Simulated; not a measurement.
**VAs2: one candidate structure**

Aim: relax VAs2 from this start, structure listed in a database for this formula (C2/m, No. 12), and see where it ends.

Computed with an electronic-structure code (DFT PBE, scalar-relativistic, plane waves, PAW, unless a step's input says otherwise).

1 further run of the same task is left out (it didn't finish).

## Step 1: The starting structure

The structure is monoclinic, space group C2/m (No. 12). Conventional cell: a = 9.040 Å, b = 3.286 Å, c = 7.474 Å, α = 90.00°, β = 119.96°, γ = 90.00°. Around V (site symmetry m) lie 8 As at 2.53 to 2.66 Å and 1 V at 2.86 Å. As (site symmetry m) is surrounded by 5 V at 2.60 to 2.66 Å and 3 As at 2.86 to 2.93 Å. As (site symmetry m) is surrounded by 3 As at 2.45 to 2.71 Å and 3 V at 2.53 to 2.58 Å.

As a file:

```cif
data_structure
_symmetry_space_group_name_H-M 'C2/m'
_symmetry_Int_Tables_number 12
_cell_length_a 9.0401
_cell_length_b 3.2865
_cell_length_c 7.4742
_cell_angle_alpha 90.000
_cell_angle_beta 119.957
_cell_angle_gamma 90.000
_cell_volume 192.39
loop_
_atom_site_label
_atom_site_type_symbol
_atom_site_symmetry_multiplicity
_atom_site_Wyckoff_symbol
_atom_site_fract_x
_atom_site_fract_y
_atom_site_fract_z
_atom_site_occupancy
V1 V 4 i 0.34537 0.50000 0.80540 1
As1 As 4 i 0.09591 0.50000 0.89547 1
As2 As 4 i 0.14758 0.00000 0.53483 1
```

## Step 2: Probe: one point at the start

The input, input.yaml:

```yaml
crystal:
  lattice:
    - [4.5200522924, -1.64323666, 0.0]
    - [4.5200522924, 1.64323666, 0.0]
    - [-3.7322230736, 0.0, 6.4756594476]
  atoms:
    - { symbol: V, position: [0.84537099, 0.84537099, 0.80539727], spin: 2.0 }
    - { symbol: V, position: [0.15462901, 0.15462901, 0.19460273], spin: 2.0 }
    - { symbol: As, position: [0.59590507, 0.59590507, 0.89546922] }
    - { symbol: As, position: [0.40409493, 0.40409493, 0.10453078] }
    - { symbol: As, position: [0.14758329, 0.14758329, 0.53483008] }
    - { symbol: As, position: [0.85241671, 0.85241671, 0.46516992] }
basis:
  ecutwfc: 420
kpoints:
  mp_grid: { grid: [6, 6, 4] }
hamiltonian:
  xc: pbe
scf:
  occupations: { method: gaussian, width: 0.1 }
  lower_state_search: "off"
output:
  forces: true
  stress: true
  eigenvalues: true
  populations: true
magnetization:
  spin_polarized: true
```

Launch:

```sh
dft run input.yaml --threads 4 --pin off --max-ram 10240MiB --backend cpu --events-out ev --progress --plain --runs-dir out
```

Output, shortened:

```text
[...]
SCF converged after 18 iterations
Magnetization: -0.0000 μB (43.0000 up, 43.0000 down)
Absolute magnetization: 0.0000 μB (∫|ρ↑−ρ↓|, with the PAW one-centre terms)
Spin contamination: 0.0000 ħ² per cell (⟨S²⟩ above its minimum at these occupations)
Per-site moments (μB) at R_I (Å): [(-1.328024366659704e-6, 1.0415675340236985), (-1.328024366784402e-6, 1.0415675340236983), (8.051674017394792e-7, 1.0725210372667089), (8.051674014457418e-7, 1.0725210372667084), (3.371760707943086e-7, 1.0107204954762075), (3.3717607085612727e-7, [...]
Free energy (F): -25251.747710 eV
[...]
E sigma→0 (E₀):  -25251.744937 eV
Entropy (-TS):   -0.005547 eV (-0.924 meV/atom)
Fermi energy:    14.578096 eV
[...]
--- Forces (eV/Å), atoms counted from 1 ---
  atom   1  V      0.02906972    -0.00000000     0.05828765
  atom   2  V     -0.02906972     0.00000000    -0.05828765
  atom   3  As     0.10002701     0.00000000    -0.13265371
  atom   4  As    -0.10002701    -0.00000000     0.13265371
  atom   5  As    -0.00119041     0.00000000    -0.05931043
  atom   6  As     0.00119041     0.00000000     0.05931043
[...]
--- Stress (GPa, compression-positive) ---
        2.727343      -0.000000       0.154453
       -0.000000       0.933728      -0.000000
        0.154453      -0.000000       1.979125
  P = ⅓ Tr σ = 1.8801 GPa (18.801 kbar)
--- Band table (eV; the first three rows and the last of 94) ---
[...]
--- Löwdin populations: 6 sites ---
  site symbol       q [e]    m [muB]
     0      V     12.5167    -0.0000
     1      V     12.5167    -0.0000
     2     As     15.2195     0.0000
     3     As     15.2195     0.0000
     4     As     15.0645     0.0000
     5     As     15.0645     0.0000
  spilling = 0.004635 (of n_electrons = 86.000000)
```

It took 26 s on 4 threads of Intel Xeon Platinum 8259CL at 2.50GHz (Skylake/Cascade Lake), shared host; peak memory 0.76 GiB.

Per atom:

| atom | Löwdin electrons |
| --- | --- |
| V1 | 12.52 |
| V2 | 12.52 |
| As3 | 15.22 |
| As4 | 15.22 |
| As5 | 15.06 |
| As6 | 15.06 |

The Löwdin counts miss 0.40 of the 86 electrons, which the atomic orbitals do not span, so they are no charges.

Read-out: pressure 1.9 GPa, largest force 0.17 eV/Å, gap on this mesh none (metal). By this gap the next run takes a mesh of 12×12×6.

[end of part 1 of 2]
